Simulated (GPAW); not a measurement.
Runs of GPAW 26.7.0 on HfMoC2. The structure is tetragonal, space group P4/mmm (No. 123). Conventional cell: a = 3.191 Å, b = 3.191 Å, c = 4.485 Å, α = 90.00°, β = 90.00°, γ = 90.00°. Around Hf (site symmetry 4/mmm) lie 6 C at 2.24 to 2.26 Å. Around Mo (site symmetry 4/mmm) lie 6 C at 2.24 to 2.26 Å. C (site symmetry 4/mmm) has 2 Mo at 2.24 Å and 4 Hf at 2.26 Å as nearest neighbours. C (site symmetry 4/mmm) is surrounded by 2 Hf at 2.24 Å and 4 Mo at 2.26 Å. The cell comes from a database or a generator and needn't be the stable form of this composition.

```tsv
level	gap on the mesh (eV)	pressure (GPa)	relaxed volume (Å³/atom)
PBEsol+D4	none	0.0	(b)
PBEsol+D3(BJ)+ATM	none	0.0	(a)
PBEsol+D3	none	0.0	10.98
PBEsol+D3(BJ)	none	0.0	10.90
PBEsol	none	0.2	11.11
```

Alike in all rows: task relaxation of cell and atoms; potentials or basis PAW data sets generated in the run's folder for this functional, pw; no spin polarisation; cell relaxed; k mesh 6 × 6 × 5; cutoff (eV) 800; smearing fermi-dirac 0.05 eV.

Estimate the missing entries.

(a) 10.95; (b) 11.01.

Caveats: the real-space grid changes only in steps as the cell moves; pairwise dispersion overbinds metals, which lowers pressure and volume (some runs).

A k mesh can miss the band edges, and the runs leave out spin-orbit coupling on Hf, Mo.

A gap of «none» marks a metal or a gap under the smearing width.

Run times: 5 timed runs behind this (inputs of 4 atoms) needed 2 to 3.4 min of wall time each (median 2.7 min), on one thread of Intel Xeon Platinum 8488C (Sapphire Rapids). Among them: PBEsol cell relaxation, 2 min; PBEsol+D3(BJ) cell relaxation, 2.6 min; PBEsol+D4 cell relaxation, 2.7 min; PBEsol+D3 cell relaxation, 3.4 min. This isn't a like-for-like benchmark. The hosts were shared with other jobs, which can slow a run.
